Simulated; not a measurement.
# I: a listed cell, distorted in several ways, part 2 of 2

Aim: see how energy, forces, stress and gap of I answer to further strains and shifts, swapped elements, distortions that keep the symmetry. Nothing is relaxed unless a step says so.

DFT PBE, scalar-relativistic, plane waves, PAW. Earlier steps stand in the parts before.

### 7 A change within the space group

Against the listed cell: strain xx, yy, zz, yz, xz, xy = -4.9, -4.9, +1.1, +0.0, +0.0, +0.0 %.

File input.yaml:

```yaml
crystal:
  lattice:
    - [-1.538346227, 1.538346227, 4.3121047207]
    - [1.538346227, -1.538346227, 4.3121047207]
    - [1.538346227, 1.538346227, -4.3121047207]
  atoms:
    - { symbol: I, position: [0.0, 0.0, 0.0] }
basis:
  ecutwfc: 420
kpoints:
  mp_grid: { grid: [18, 18, 18] }
hamiltonian:
  xc: pbe
scf:
  occupations: { method: gaussian, width: 0.1 }
output:
  forces: true
  stress: true
  eigenvalues: true
```

Launch:

```console
$ dft run input.yaml --threads 1 --pin off --max-ram 1331MiB --backend cpu --events-out ev --progress --plain --runs-dir out
```

Output, shortened:

```text
Warning: RAYON_NUM_THREADS=1 ignored (pool sized by the plan → 1); use --threads N
[...]
Pseudopotentials: kind: paw
Pseudopotential: I, paw, valence charge 17, recommended cutoff 420 eV (normal), I.paw
Functional definition: PBE
[...]
Crystal: 1 atoms, lattice volume = 40.819 Å³
Basis set: ecut = 420 eV, 787 PW (Γ), FFT grids on a1+a3, a2+a3, a3, exchange–correlation on 48×48×72 points (8 copies of the dense FFT grid, shifted against one another)
Bands: 13, of which v1, the nominal top of the filled ones, is band 9 counted from 1 (8 counted from 0)
Symmetry: 16 space group operations
Space group: I4/mmm (ITA 139), of the structure as read, at distance tolerance 3.4e-5 Å
k-points: 480 of 5832
[...]
SCF iter   1: F=—  HF=-7512.718204 eV  |F-HF|=—  |Δ(HF+E_count)|=         —  Δρ=6.05e-4  dr2=1.38e-4  ethr=1.77e-3  ⟨swp⟩=5.9  Hψ=41079  notcnv=0
[...]
SCF iter   6: F=-7512.718195 eV  HF=-7512.718195 eV  |F-HF|=1.26e-10  |Δ(HF+E_count)|=   6.41e-9  Δρ=7.92e-7  dr2=1.88e-10  ethr=1.54e-11  ⟨swp⟩=3.9  Hψ=28690  notcnv=0
[...]
SCF converged after 6 iterations
Free energy (F): -7512.718195 eV
[...]
E sigma→0 (E₀):  -7512.716418 eV
Entropy (-TS):   -0.003554 eV (-3.554 meV/atom)
Fermi energy:    6.245392 eV
[...]
--- Forces (eV/Å), atoms counted from 1 ---
  atom   1  I      0.00000000     0.00000000    -0.00000000
[...]
--- Stress (GPa, compression-positive) ---
        7.139909      -0.000000       0.000000
       -0.000000       7.139909       0.000000
       -0.000000      -0.000000       0.107396
  P = ⅓ Tr σ = 4.7957 GPa (47.957 kbar)
--- Band table (eV; the first three rows and the last of 480) ---
  k-point 0: bands = ["-39.4186", "-39.3747", "-39.1773", "-39.1773", "-39.1289", "-8.4283", "3.1236", "7.3584", "7.3584", "9.7899", "13.4624", "14.6419", "19.0013"]
[...]
```

Wall time 13 s (1 thread of an x86-64 CPU, shared host); peak memory 0.52 GiB.

### 8 One element swapped, cell strained: I → Cl, first probe

Against the listed cell: Cl takes all sites of I, and lengths are scaled by 0.840 as a first guess of the size; strain xx, yy, zz, yz, xz, xy = +0.5, +0.5, -5.5, +0.0, +0.0, +0.0 %.

File input.yaml:

```yaml
crystal:
  lattice:
    - [-1.3663726498, 1.3663726498, 3.3877469825]
    - [1.3663726498, -1.3663726498, 3.3877469825]
    - [1.3663726498, 1.3663726498, -3.3877469825]
  atoms:
    - { symbol: Cl, position: [0.0, 0.0, 0.0] }
basis:
  ecutwfc: 420
kpoints:
  mp_grid: { grid: [10, 10, 10] }
hamiltonian:
  xc: pbe
scf:
  occupations: { method: gaussian, width: 0.1 }
output:
  forces: true
  stress: true
  eigenvalues: true
```

Launch:

```console
$ dft run input.yaml --threads 1 --pin off --max-ram 1331MiB --backend cpu --events-out ev --progress --plain --runs-dir out
```

Output, shortened:

```text
Warning: RAYON_NUM_THREADS=1 ignored (pool sized by the plan → 1); use --threads N
[...]
[... 1 set-up line as earlier in the session ...]
Pseudopotential: Cl, paw, valence charge 7, recommended cutoff 420 eV (normal), Cl.paw
[... 1 set-up line as earlier in the session ...]
[...]
Crystal: 1 atoms, lattice volume = 25.299 Å³
Basis set: ecut = 420 eV, 511 PW (Γ), FFT grids on a1+a3, a2+a3, a3, exchange–correlation on 40×40×54 points (8 copies of the dense FFT grid, shifted against one another)
Bands: 8, of which v1, the nominal top of the filled ones, is band 4 counted from 1 (3 counted from 0)
[... 1 set-up line as earlier in the session ...]
Space group: I4/mmm (ITA 139), of the structure as read, at distance tolerance 2.9e-5 Å
k-points: 102 of 1000
[...]
SCF iter   1: F=—  HF=-1079.077567 eV  |F-HF|=—  |Δ(HF+E_count)|=         —  Δρ=1.89e-3  dr2=5.12e-4  ethr=1.77e-3  ⟨swp⟩=7.7  Hψ=6919  notcnv=0
[...]
SCF iter   6: F=-1079.077181 eV  HF=-1079.077181 eV  |F-HF|=3.42e-10  |Δ(HF+E_count)|=   2.68e-8  Δρ=1.42e-6  dr2=3.69e-10  ethr=3.61e-10  ⟨swp⟩=3.1  Hψ=3036  notcnv=0
[...]
SCF converged after 6 iterations
Free energy (F): -1079.077181 eV
[...]
E sigma→0 (E₀):  -1079.074869 eV
Entropy (-TS):   -0.004625 eV (-4.625 meV/atom)
Fermi energy:    1.809362 eV
[...]
--- Forces (eV/Å), atoms counted from 1 ---
  atom   1  Cl    -0.00000000    -0.00000000     0.00000000
[...]
--- Stress (GPa, compression-positive) ---
       -5.211610      -0.000000       0.000000
       -0.000000      -5.211610       0.000000
        0.000000       0.000000       1.703586
  P = ⅓ Tr σ = -2.9065 GPa (-29.065 kbar)
--- Band table (eV; the first three rows and the last of 102) ---
  k-point 0: bands = ["-13.8665", "-0.0449", "2.4967", "2.4967", "8.8630", "12.6787", "13.5165", "18.4370"]
[...]
```

Wall time 2.5 s (1 thread of an x86-64 CPU, shared host); peak memory 0.29 GiB.

### 9 One element swapped, cell strained: I → Cl

Edit input.yaml of step 8 so:

```diff
@@ -10,3 +10,3 @@
 kpoints:
-  mp_grid: { grid: [10, 10, 10] }
+  mp_grid: { grid: [22, 22, 22] }
 hamiltonian:
```

Launch:

```console
$ dft run input.yaml --threads 1 --pin off --max-ram 1331MiB --backend cpu --events-out ev --progress --plain --runs-dir out
```

Output:

```text
Warning: RAYON_NUM_THREADS=1 ignored (pool sized by the plan → 1); use --threads N
basis.fft_grid_basis auto: the FFT boxes are laid along the combinations [[1, 0, 1], [0, 1, 1], [0, 0, 1]] of the cell's own vectors, 2.733, 2.733 and 3.900 Å long. The dense box has 20×20×27 points. Along the cell's own vectors, as sized, it would have 27×27×27, 1.82 times as many. Of the 16 symmetry operations that the crystal satisfies within crystal.symmetry.tolerance (time reversal apart; of a slab, those that keep its plane) the dense box along the cell's own vectors carries 16, and the one as laid loses 12 of those. basis.fft_grid_basis: typed keeps the cell's own vectors: state it where this run's energies or levels are differenced outside the engine with another run's, or held beside a run that keeps those vectors.
Engine: dft, x86_64-unknown-linux-gnu
[... 3 set-up lines as earlier in the session ...]
  parameter kappa = 0.804
  parameter beta = 0.06672455060314922
  exchange = pbe_x(kappa = kappa, mu = beta*pi^2/3)
  correlation = pbe_c(beta = beta)
Crystal: 1 atoms, lattice volume = 25.299 Å³
Basis set: ecut = 420 eV, 511 PW (Γ), FFT grids on a1+a3, a2+a3, a3, exchange–correlation on 40×40×54 points (8 copies of the dense FFT grid, shifted against one another)
Bands: 8, of which v1, the nominal top of the filled ones, is band 4 counted from 1 (3 counted from 0)
[... 2 set-up lines as earlier in the session ...]
k-points: 834 of 10648
Non-local potential: Cl, projectors of the file, l = 0: 2, l = 1: 2, l = 2: 2
PAW form: soft (Blöchl's): semilocal exchange-correlation on the pseudo side does not see the compensation charge
PAW one-centre angular grid: Cl, 110 points (default); XC on 64 Gauss nodes
Initial density: superposition of atomic densities (neutral atoms: chi_scale 0, normalization atom), corrected by the library's trained network
Initial wavefunctions: pseudopotential atomic-orbital guess
Functional: x = pbe(κ = 0.804, μ = 0.2195149727645171), c = pbe(β = 0.06672455060314922)
SCF iter   1: F=—  HF=-1079.081655 eV  |F-HF|=—  |Δ(HF+E_count)|=         —  Δρ=1.82e-3  dr2=4.75e-4  ethr=1.77e-3  ⟨swp⟩=7.7  Hψ=56917  notcnv=0
preconditioner: auto → none  [metal: Δε(μ)=0.002 eV  Ē_g=16.777 eV  σ=0.100 eV  W_gap=0.01  n_scr=2 (ndim 8)  ℏωp=19.5 eV  f_vac=0.000  D(μ)=0.67/eV (n_scr^D=2)  sad-step TF]
SCF iter   2: F=—  HF=-1079.081456 eV  |F-HF|=—  |Δ(HF+E_count)|=   2.00e-4  Δρ=1.29e-3  dr2=2.72e-4  ethr=6.79e-6  ⟨swp⟩=1.7  Hψ=14276  notcnv=0
SCF iter   3: F=—  HF=-1079.081324 eV  |F-HF|=—  |Δ(HF+E_count)|=   1.32e-4  Δρ=4.25e-4  dr2=3.89e-5  ethr=3.89e-6  ⟨swp⟩=2.3  Hψ=9246  notcnv=0
SCF iter   4: F=—  HF=-1079.081311 eV  |F-HF|=—  |Δ(HF+E_count)|=   1.30e-5  Δρ=2.08e-4  dr2=6.49e-6  ethr=5.55e-7  ⟨swp⟩=2.0  Hψ=9106  notcnv=0
SCF iter   5: F=—  HF=-1079.081308 eV  |F-HF|=—  |Δ(HF+E_count)|=   2.92e-6  Δρ=2.77e-5  dr2=1.62e-7  ethr=9.27e-8  ⟨swp⟩=2.6  Hψ=9312  notcnv=0
SCF iter   6: F=-1079.081308 eV  HF=-1079.081308 eV  |F-HF|=1.02e-9  |Δ(HF+E_count)|=   7.70e-9  Δρ=4.16e-6  dr2=3.57e-9  ethr=1.43e-9  ⟨swp⟩=5.9  Hψ=33547  notcnv=0
SCF 1 converged in 6 iterations: F = -1079.081308 eV  dr2 = 3.57e-9
SCF converged after 6 iterations
Free energy (F): -1079.081308 eV
Harris-Foulkes:  -1079.081308 eV  (|F-HF|=1.02e-9)
Internal energy: -1079.077954 eV  (E = F + TS)
E sigma→0 (E₀):  -1079.079631 eV
Entropy (-TS):   -0.003354 eV (-3.354 meV/atom)
Fermi energy:    1.793583 eV
--- Per-component energies (eV) ---
  E_band       = -27.507385
  E_kinetic    = 157.647155
  E_local      = -232.046515  (includes V_loc(G=0)·N_el)
  E_nonlocal   = 28.613457
  E_hartree    = 67.072855
  E_xc         = -105.400885
  E_vxc        = -119.708465  (∫ρ·V_xc dr)
  E_paw        = -658.627370  (= ΣΔE_a)
  E_vpaw       = 3.840900  (= ΣTr[D̂ρ^β])
  E_aug_tail   = 0.000092  (compensation charges beyond the density's cutoff)
  E_ewald      = -336.336744
  E_smearing   = -0.003354  (= −TS)
  E_closure    = 0.000000  (closes the sum)
  Σ components = -1079.081308   (vs F -1079.081308, Δ=0.00e0)
--- Forces (eV/Å), atoms counted from 1 ---
  atom   1  Cl    -0.00000000     0.00000000    -0.00000000
  max |Σ_I F_I| component: 8.63e-32 eV/Å
--- Stress (GPa, compression-positive) ---
       -5.338330       0.000000       0.000000
        0.000000      -5.338330       0.000000
        0.000000       0.000000       1.757783
  P = ⅓ Tr σ = -2.9730 GPa (-29.730 kbar)
--- Band table (eV; the first three rows and the last of 834) ---
  k-point 0: bands = ["-13.8674", "-0.0456", "2.4959", "2.4959", "8.8629", "12.6775", "13.5155", "18.4368"]
  k-point 1: bands = ["-13.8199", "-0.0164", "2.3335", "2.3466", "8.9670", "12.9257", "13.7361", "17.8705"]
  k-point 2: bands = ["-13.6791", "0.0684", "1.8980", "1.9432", "9.2559", "13.6236", "14.3516", "16.8961"]
  k-point 833: bands = ["-13.6020", "-2.0138", "2.3672", "2.3672", "12.2242", "12.5674", "14.2581", "20.2496"]
```

It took 16 s on 1 thread of an x86-64 CPU, shared host.

The SCF converged, but the job hit its time limit in the analysis after it, so its record is incomplete and it isn't used below.

### 10 Summary of results

This closing draws on all 2 parts.

| step | case | energy (meV/atom) | pressure (GPa) | largest force (eV/Å) | gap on the mesh (eV) |
| --- | --- | --- | --- | --- | --- |
| 3 | substitution of an element, cell strained: I → Br | n/a | 0.2 | 0.00 | 0.00 |
| 4 | a distortion that keeps the symmetry | +0.0 | -0.9 | 0.00 | 0.00 |
| 6 | substitution of an element, cell strained: I → Br | n/a | -3.2 | 0.00 | 0.00 |
| 7 | a change within the space group | +74.5 | 4.8 | 0.00 | 0.00 |
| 9 | one element swapped, cell strained: I → Cl | timeout |  |  |  |

Energies are counted from step 4, with the smearing taken to zero. Other atoms or functionals have another zero of energy (n/a). A gap of 0.00 means none on the mesh at this level.

**Reading.** The distorted cells of the listed formula and level show no gap on the mesh. The runs treat I without spin-orbit coupling. Spin polarisation is off in the runs that give these values; a magnetic solution could lie lower.
